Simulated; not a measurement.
# KRbMnF6: one candidate structure, part 2 of 3

Aim: relax KRbMnF6 from this start, structure listed in a database for this formula (F-43m, No. 216), and see where it ends.

DFT PBE, scalar-relativistic, plane waves, PAW.

## 3. A loose first relaxation

input.yaml reads:

```yaml
crystal:
  lattice:
    - [0.0, 4.272036, 4.272036]
    - [4.272036, 0.0, 4.272036]
    - [4.272036, 4.272036, 0.0]
  atoms:
    - { symbol: K, position: [0.75, 0.75, 0.75] }
    - { symbol: Rb, position: [0.25, 0.25, 0.25] }
    - { symbol: Mn, position: [0.0, 0.0, 0.0], spin: 2.66 }
    - { symbol: F, position: [0.216463, 0.783537, 0.216463] }
    - { symbol: F, position: [0.216463, 0.216463, 0.783537] }
    - { symbol: F, position: [0.783537, 0.216463, 0.216463] }
    - { symbol: F, position: [0.783537, 0.216463, 0.783537] }
    - { symbol: F, position: [0.783537, 0.783537, 0.216463] }
    - { symbol: F, position: [0.216463, 0.783537, 0.783537] }
basis:
  ecutwfc: 420
kpoints:
  mp_grid: { grid: [4, 4, 4] }
hamiltonian:
  xc: pbe
scf:
  occupations: { method: gaussian, width: 0.1 }
  lower_state_search: "off"
output:
  forces: true
  stress: true
  eigenvalues: true
  populations: true
magnetization:
  spin_polarized: true
relax:
  adjacent_minimum: "off"
  f_tol: 0.04
  max_steps: 70
  cell: { stress_tol: 0.4 }
```

On the command line:

```sh
$ dft run input.yaml --threads 1 --pin off --max-ram 2560MiB --backend cpu --events-out ev --progress --plain --runs-dir out
```

The log of the run:

```text
Warning: RAYON_NUM_THREADS=1 ignored (pool sized by the plan → 1); use --threads N
Engine: dft, x86_64-unknown-linux-gnu
Pseudopotentials: kind: paw
Pseudopotential: K, paw, valence charge 9, recommended cutoff 420 eV (normal), K.paw
Pseudopotential: Rb, paw, valence charge 9, recommended cutoff 420 eV (normal), Rb.paw
Pseudopotential: Mn, paw, valence charge 15, recommended cutoff 420 eV (normal), Mn.paw
Pseudopotential: F, paw, valence charge 7, recommended cutoff 420 eV (normal), F.paw
Functional definition: PBE
  parameter kappa = 0.804
  parameter beta = 0.06672455060314922
  exchange = pbe_x(kappa = kappa, mu = beta*pi^2/3)
  correlation = pbe_c(beta = beta)
Crystal: 9 atoms, lattice volume = 155.932 Å³
Basis set: ecut = 420 eV, 3071 PW (Γ), exchange–correlation on 90×90×90 points (8 copies of the dense FFT grid, shifted against one another)
Bands: 48, of which v1, the nominal top of the filled ones, is band 38 counted from 1 (37 counted from 0)
Symmetry: 24 space group operations
Space group: F-43m (ITA 216), of the structure as read, at distance tolerance 5.4e-5 Å
Magnetic group: BNS 216.74 (UNI 1576), of the structure as read, at distance tolerance 5.4e-5 Å
k-points: 8 of 64 (time reversal used)
Non-local potential: K, projectors of the file, l = 0: 3, l = 1: 2, l = 2: 2
Non-local potential: Rb, projectors of the file, l = 0: 3, l = 1: 2, l = 2: 2
Non-local potential: Mn, projectors of the file, l = 0: 3, l = 1: 2, l = 2: 3, l = 3: 1
Non-local potential: F, projectors of the file, l = 0: 2, l = 1: 2, l = 2: 1
PAW form: soft (Blöchl's): semilocal exchange-correlation on the pseudo side does not see the compensation charge
PAW one-centre angular grid: K, 110 points (default); XC on 64 Gauss nodes
PAW one-centre angular grid: Rb, 110 points (default); XC on 64 Gauss nodes
PAW one-centre angular grid: Mn, 590 points (default); XC on 64 Gauss nodes
PAW one-centre angular grid: F, 110 points (default); XC on 64 Gauss nodes
Initial density: superposition of atomic densities (chi_scale 0.1, normalization cell, long waves kept (reshape's long-wave potential 0.01 eV rms))
Starting moments: Σ|m| = 2.66 μB on 1 of 9 sites
Initial wavefunctions: pseudopotential atomic-orbital guess
Functional: x = pbe(κ = 0.804, μ = 0.2195149727645171), c = pbe(β = 0.06672455060314922)
SCF iter   1: F=—  HF=-13584.966970 eV  |F-HF|=—  |Δ(HF+E_count)|=         —  Δρ=2.61e-1 (↑1.48e-1 ↓2.61e-1)  dr2=2.60e2  dr2_m=6.64e0  M=0.245 μB ∫|m|=0.553 μB  β_m=0.30  ethr=3.10e-3  ⟨swp⟩=8.1  Hψ=3398  notcnv=0  defer=8
preconditioner: auto → Kerker (q_TF=auto, 2.415 Å⁻¹)  [metal: Δε(μ)=0.005 eV  Ē_g=13.167 eV  σ=0.100 eV  W_gap=0.03  n_scr=26 (ndim 8)  ℏωp=23.6 eV  f_vac=0.094  D(μ)=21.90/eV (n_scr^D=330)]
spin=Collinear: Kerker preconditioning applied to the charge; magnetization (m = ρ↑ − ρ↓) channel mixes plain (no charge-response kernel on spin).
SCF iter   2: F=—  HF=-13568.745447 eV  |F-HF|=—  |Δ(HF+E_count)|=    1.62e1  Δρ=9.83e-2 (↑6.97e-2 ↓9.83e-2)  dr2=3.06e1  dr2_m=1.18e0  M=3.000 μB ∫|m|=3.052 μB  β_m=1.00  ethr=3.10e-3  ⟨swp⟩=5.8  Hψ=2615  notcnv=0  defer=52
preconditioner: auto → Resta (q_TF=auto, 2.415 Å⁻¹)  ε∞=4.0  [insulator: Δε(μ)=0.948 eV  Ē_g=12.305 eV  σ=0.100 eV  W_gap=1.00  n_scr=26 (ndim 8)  ℏωp=21.2 eV  f_vac=0.071  D(μ)=0.00/eV (n_scr^D=0)  ε∞_Penn≈4.0]
spin=Collinear: Resta preconditioning applied to the charge; magnetization (m = ρ↑ − ρ↓) channel mixes plain (no charge-response kernel on spin).
SCF iter   3: F=—  HF=-13563.223095 eV  |F-HF|=—  |Δ(HF+E_count)|=    5.52e0  Δρ=4.71e-2 (↑3.68e-2 ↓4.71e-2)  dr2=9.35e0  dr2_m=5.39e-2  M=3.000 μB ∫|m|=3.143 μB  β_m=1.00  ethr=3.10e-3  ⟨swp⟩=3.9  Hψ=1766  notcnv=0  defer=73
SCF iter   4: F=—  HF=-13564.638854 eV  |F-HF|=—  |Δ(HF+E_count)|=    1.42e0  Δρ=7.74e-2 (↑6.35e-2 ↓7.74e-2)  dr2=2.80e1  dr2_m=2.63e-1  M=3.000 μB ∫|m|=3.196 μB  β_m=0.30  ethr=3.10e-3  ⟨swp⟩=4.0  Hψ=2090  notcnv=0  defer=73
SCF iter   5: F=—  HF=-13561.793400 eV  |F-HF|=—  |Δ(HF+E_count)|=    2.85e0  Δρ=1.17e-2 (↑8.98e-3 ↓1.17e-2)  dr2=2.61e-1  dr2_m=1.02e-1  M=3.000 μB ∫|m|=3.198 μB  β_m=1.00  ethr=3.10e-3  ⟨swp⟩=3.9  Hψ=1728  notcnv=0  defer=72
SCF iter   6: F=—  HF=-13561.892017 eV  |F-HF|=—  |Δ(HF+E_count)|=   9.86e-2  Δρ=1.16e-2 (↑1.14e-2 ↓1.16e-2)  dr2=8.32e-1  dr2_m=9.42e-4  M=3.000 μB ∫|m|=3.194 μB  β_m=1.00  ethr=3.48e-4  ⟨swp⟩=3.0  Hψ=1657  notcnv=0  defer=71
SCF iter   7: F=—  HF=-13561.885058 eV  |F-HF|=—  |Δ(HF+E_count)|=   6.96e-3  Δρ=6.42e-3 (↑5.92e-3 ↓6.42e-3)  dr2=2.35e-1  dr2_m=3.12e-4  M=3.000 μB ∫|m|=3.205 μB  β_m=0.30  ethr=3.48e-4  ⟨swp⟩=2.0  Hψ=818  notcnv=0  defer=71
Mixer restart at iter 7: flushing history
spin-set hold released at iteration 7 (site moments contracting): the magnetisation degrees of freedom join the quasi-Newton model from the next iteration; the mixer history was flushed
SCF iter   8: F=—  HF=-13561.891359 eV  |F-HF|=—  |Δ(HF+E_count)|=   6.30e-3  Δρ=3.22e-3 (↑3.22e-3 ↓2.59e-3)  dr2=3.44e-2  dr2_m=2.09e-3  M=3.000 μB ∫|m|=3.221 μB  β_m=0.31  ethr=3.13e-4  ⟨swp⟩=2.0  Hψ=1431  notcnv=0  defer=71
SCF iter   9: F=—  HF=-13561.909877 eV  |F-HF|=—  |Δ(HF+E_count)|=   1.85e-2  Δρ=1.13e-3 (↑1.13e-3 ↓1.10e-3)  dr2=3.78e-3  dr2_m=1.11e-3  M=3.000 μB ∫|m|=3.221 μB  β_m=0.53  ethr=4.58e-5  ⟨swp⟩=2.6  Hψ=1288  notcnv=0  defer=71
SCF iter  10: F=—  HF=-13561.933888 eV  |F-HF|=—  |Δ(HF+E_count)|=   2.40e-2  Δρ=7.07e-4 (↑7.07e-4 ↓6.52e-4)  dr2=1.56e-3  dr2_m=2.10e-4  M=3.000 μB ∫|m|=3.230 μB  β_m=0.53  ethr=5.04e-6  ⟨swp⟩=2.0  Hψ=1320  notcnv=0  defer=71
SCF iter  11: F=—  HF=-13561.935643 eV  |F-HF|=—  |Δ(HF+E_count)|=   1.75e-3  Δρ=2.23e-4 (↑2.23e-4 ↓2.18e-4)  dr2=2.44e-4  dr2_m=4.96e-5  M=3.000 μB ∫|m|=3.233 μB  β_m=0.76  ethr=2.08e-6  ⟨swp⟩=2.0  Hψ=1296  notcnv=0  defer=71
SCF iter  12: F=—  HF=-13561.935738 eV  |F-HF|=—  |Δ(HF+E_count)|=   9.51e-5  Δρ=4.80e-5 (↑4.80e-5 ↓4.55e-5)  dr2=3.09e-5  dr2_m=1.26e-7  M=3.000 μB ∫|m|=3.235 μB  β_m=0.88  ethr=3.25e-7  ⟨swp⟩=2.2  Hψ=874  notcnv=0  defer=71
SCF iter  13: F=—  HF=-13561.935793 eV  |F-HF|=—  |Δ(HF+E_count)|=   5.50e-5  Δρ=2.71e-5 (↑1.41e-5 ↓2.71e-5)  dr2=3.37e-6  dr2_m=7.33e-8  M=3.000 μB ∫|m|=3.235 μB  β_m=0.94  ethr=4.12e-8  ⟨swp⟩=2.3  Hψ=1112  notcnv=0  defer=71
iter 14 did not close the SCF: its close was put off until two iterations running show no level that it waits for move by more than its bar (scf_convergence_deferred on its scf_iter line)
SCF iter  14: F=-13561.935792 eV  HF=-13561.935792 eV  |F-HF|=2.04e-8  |Δ(HF+E_count)|=   4.12e-7  Δρ=4.11e-6 (↑1.31e-6 ↓4.11e-6)  dr2=3.15e-8  dr2_m=6.84e-9  M=3.000 μB ∫|m|=3.235 μB  β_m=0.97  ethr=1.33e-10  ⟨swp⟩=12.4  Hψ=4168  notcnv=0
SCF iter  15: F=-13561.935792 eV  HF=-13561.935792 eV  |F-HF|=3.26e-9  |Δ(HF+E_count)|=  1.56e-10  Δρ=1.29e-6 (↑1.29e-6 ↓4.96e-7)  dr2=4.00e-9  dr2_m=4.01e-10  M=3.000 μB ∫|m|=3.235 μB  ethr=4.21e-11  ⟨swp⟩=1.8  Hψ=2200  notcnv=0
SCF 1 converged in 15 iterations: F = -13561.935792 eV  dr2 = 4.00e-9
relax step   1: F+E_penalty+E_count = -13561.93579244 eV  Δ(F+E_penalty+E_count) = +0.000e0 eV  max|allowed force component| = 4.156e-1 eV/Å  Δτ_max = 0.0000 Å  P = -1.360 GPa  Ω = 155.932 Å³  (15 SCF iters, dr2 threshold 1.00e-7 eV, accepted)
[... 16 lines left out ...]
relax step   2: F+E_penalty+E_count = -13561.95023709 eV  Δ(F+E_penalty+E_count) = -1.444e-2 eV  max|allowed force component| = 1.826e-1 eV/Å  Δτ_max = 0.0183 Å  P = -0.810 GPa  Ω = 157.840 Å³  energy of the carried Pulay correction = -5.586e-3 eV  (7 SCF iters, dr2 threshold 9.00e-7 eV, accepted)
[... 11 lines left out ...]
relax step   3: F+E_penalty+E_count = -13561.95953718 eV  Δ(F+E_penalty+E_count) = -9.300e-3 eV  max|allowed force component| = 1.685e-2 eV/Å  Δτ_max = 0.0041 Å  P = +0.093 GPa  Ω = 156.446 Å³  energy of the carried Pulay correction = -1.513e-3 eV  (6 SCF iters, dr2 threshold 9.00e-7 eV, accepted)
[... 10 lines left out ...]
relax step   4: F+E_penalty+E_count = -13561.96099019 eV  Δ(F+E_penalty+E_count) = -1.453e-3 eV  max|allowed force component| = 1.677e-2 eV/Å  Δτ_max = 0.0000 Å  P = +0.111 GPa  Ω = 156.446 Å³  stress off target by 1.11e-1 GPa  SCF on the basis re-selected at this cell (its energy is not comparable with the rows above)  (5 SCF iters)
basis re-selected at this cell: Δ(F+E_penalty+E_count) = -1.453e-3 eV, ΔP = +0.018 GPa vs the last step (what re-selecting the basis moved, of the pressure what is left beyond the Pulay correction that the steps carried, after the strain that the cell walked since its last selection, with what the two solves' SCF thresholds leave and, on support functions, any second-order correction that the steps lacked; it is no measure of the basis error at this ecutwfc). This SCF's stress stands 1.11e-1 GPa from its target on what of the cell is left free (relax.cell.stress_tol is 4.00e-1 GPa) and its largest allowed force component is 1.68e-2 eV/Å (relax.f_tol is 4.00e-2 eV/Å): within both
SCF converged after 5 iterations
Magnetization: 3.0000 μB (39.0000 up, 36.0000 down)
Absolute magnetization: 3.2324 μB (∫|ρ↑−ρ↓|, with the PAW one-centre terms)
Spin contamination: 0.0248 ħ² per cell (⟨S²⟩ above its minimum at these occupations)
Per-site moments (μB) at R_I (Å): [(0.0013494188318071089, 1.2539484937395016), (0.0017732988985104605, 1.2539484937395016), (2.3844708176195737, 0.7545103906817101), (0.033854915697972776, 0.7545103906817101), (0.033854915697972984, 0.7545103906817101), (0.03385491569797287, 0.7545103906817101), (0.03385491569797298, 0.7545103906817107), (0.03385491569797276, 0.7545103906817107), (0.03385491569797281, 0.7545103906817107)]
Free energy (F): -13561.960990 eV
Harris-Foulkes:  -13561.960990 eV  (|F-HF|=1.64e-9)
Internal energy: -13561.960990 eV  (E = F + TS)
E sigma→0 (E₀):  -13561.960990 eV
Fermi energy:    2.917152 eV
--- Per-component energies (eV) ---
  E_band       = -886.196711
  E_kinetic    = 1981.286565
  E_local      = -9128.426842  (includes V_loc(G=0)·N_el)
  E_nonlocal   = 861.148610
  E_hartree    = 3603.467056
  E_xc         = -858.336199
  E_vxc        = -1060.909754  (∫ρ·V_xc dr)
  E_paw        = -5894.883881  (= ΣΔE_a)
  E_vpaw       = -746.242088  (= ΣTr[D̂ρ^β])
  E_aug_tail   = 0.012499  (compensation charges beyond the density's cutoff)
  E_ewald      = -4126.228799
  E_smearing   = -0.000000  (= −TS)
  E_closure    = 0.000000  (closes the sum)
  Σ components = -13561.960990   (vs F -13561.960990, Δ=0.00e0)
--- Forces (eV/Å), atoms counted from 1 ---
  atom   1  K      0.00000000    -0.00000000    -0.00000000
  atom   2  Rb    -0.00000000     0.00000000     0.00000000
  atom   3  Mn    -0.00000000    -0.00000000    -0.00000000
  atom   4  F      0.00000000     0.01677492     0.00000000
  atom   5  F      0.00000000     0.00000000     0.01677492
  atom   6  F      0.01677492    -0.00000000    -0.00000000
  atom   7  F     -0.00000000    -0.01677492    -0.00000000
  atom   8  F     -0.00000000    -0.00000000    -0.01677492
  atom   9  F     -0.01677492     0.00000000     0.00000000
  max |Σ_I F_I| component: 7.52e-18 eV/Å
--- Stress (GPa, compression-positive) ---
        0.110941      -0.000000      -0.000000
       -0.000000       0.110941       0.000000
       -0.000000       0.000000       0.110941
  P = ⅓ Tr σ = 0.1109 GPa (1.109 kbar)
--- Band table (eV; the first three rows and the last of 16) ---
  k-point 0 ↑: bands = ["-79.3522", "-48.0339", "-48.0339", "-48.0339", "-25.4920", "-21.7072", "-19.9219", "-19.3530", "-19.3530", "-19.3233", "-19.3233", "-19.3233", "-8.9988", "-8.9988", "-8.9988", "-5.9502", "-5.9502", "-5.9502", "-2.8497", "-2.8497", "-2.7799", "-2.4803", "-2.4803", "-2.4803", "-1.6095", "-1.6095", "-1.6095", "-0.3168", "-0.3168", "-0.3168", "-0.0913", "-0.0913", "-0.0913", "0.2991", "0.2991", "0.2991", "1.4795", "1.4795", "1.4795", "4.6136", "4.6136", "7.8456", "10.5340", "10.5340", "11.1812", "11.1812", "11.1812", "13.0146"]
[... 3 lines left out ...]
--- Relaxed structure (3 steps of the walk, 3 accepted, 1 SCFs on fresh bases) ---
  F+E_penalty+E_count = -13561.96099019 eV   max|allowed force component| = 1.677e-2 eV/Å   (the final SCF, on the basis selected at the relaxed cell)
  cell:  # Å, volume = 156.4463 Å³
    - [-2.4203017156254057e-34, 4.2767291746742, 4.2767291746742]
    - [4.2767291746742, 1.9871950928292798e-33, 4.2767291746742]
    - [4.2767291746742, 4.2767291746742, 1.1591971374837465e-33]
  atoms:
    - { symbol: K, position: [0.75, 0.75, 0.75] }
    - { symbol: Rb, position: [0.25, 0.25, 0.25] }
    - { symbol: Mn, position: [9.023662388908296e-20, 1.1279577986135446e-19, 2.6481536735324493e-34] }
    - { symbol: F, position: [0.2138452101963727, 0.7861547898036273, 0.2138452101963727] }
    - { symbol: F, position: [0.2138452101963727, 0.2138452101963727, 0.7861547898036273] }
    - { symbol: F, position: [0.7861547898036273, 0.2138452101963727, 0.2138452101963727] }
    - { symbol: F, position: [0.7861547898036272, 0.21384521019637281, 0.7861547898036272] }
    - { symbol: F, position: [0.7861547898036272, 0.7861547898036272, 0.21384521019637281] }
    - { symbol: F, position: [0.21384521019637281, 0.7861547898036272, 0.7861547898036272] }
--- Löwdin populations: 9 sites ---
  site symbol       q [e]    m [muB]
     0      K      8.1657     0.0043
     1     Rb      8.1315     0.0036
     2     Mn     13.4162     2.6543
     3      F      7.5099     0.0509
     4      F      7.5099     0.0509
     5      F      7.5099     0.0509
     6      F      7.5099     0.0509
     7      F      7.5099     0.0509
     8      F      7.5099     0.0509
  spilling = 0.003032 (of n_electrons = 75.000000)
```

It took 36 s on 1 thread of Oxide Virtual Turin-like (Zen 5), shared host; peak memory 0.51 GiB.

Step by step:

| step | energy from step 1 (eV/cell) | largest force component (eV/Å) | pressure (GPa) | volume (Å³) |
| --- | --- | --- | --- | --- |
| 1 | 0.0000 | 0.4156 | -1.36 | 155.93 |
| 2 | -0.0144 | 0.1826 | -0.81 | 157.84 |
| 3 | -0.0237 | 0.0169 | 0.09 | 156.45 |
| 4 | -0.0252 | 0.0168 | 0.11 | 156.45 |

Step 1 is the start. Step 4 repeats the geometry before it on a plane-wave basis chosen anew for that cell, so its energy need not be comparable with the rows above.

Lengths and angles in the start's conventional setting:

|  | before | after | change |
| --- | --- | --- | --- |
| a (Å) | 8.544 | 8.553 | +0.1 % |
| b (Å) | 8.544 | 8.553 | +0.1 % |
| c (Å) | 8.544 | 8.553 | +0.1 % |
| volume (Å³/atom) | 17.33 | 17.38 | +0.3 % |
| shortest distance (Å) | 1.849 | 1.829 | -1.1 % |
| space group (0.01 Å) | F-43m | F-43m | same |

Forces and stress were held to the start's 24 operations: a distortion of lower symmetry was not tested.

Per atom:

```csv
atom,moment in the atom's sphere (μB),Löwdin electrons
K1,0.00,8.17
Rb2,0.00,8.13
Mn3,2.38,13.42
F4,0.03,7.51
F5,0.03,7.51
F6,0.03,7.51
F7,0.03,7.51
F8,0.03,7.51
F9,0.03,7.51
```

The Löwdin counts miss 0.23 of the 75 electrons, which the atomic orbitals do not span, so they are no charges.

(Part 2 of 3 ends here.)
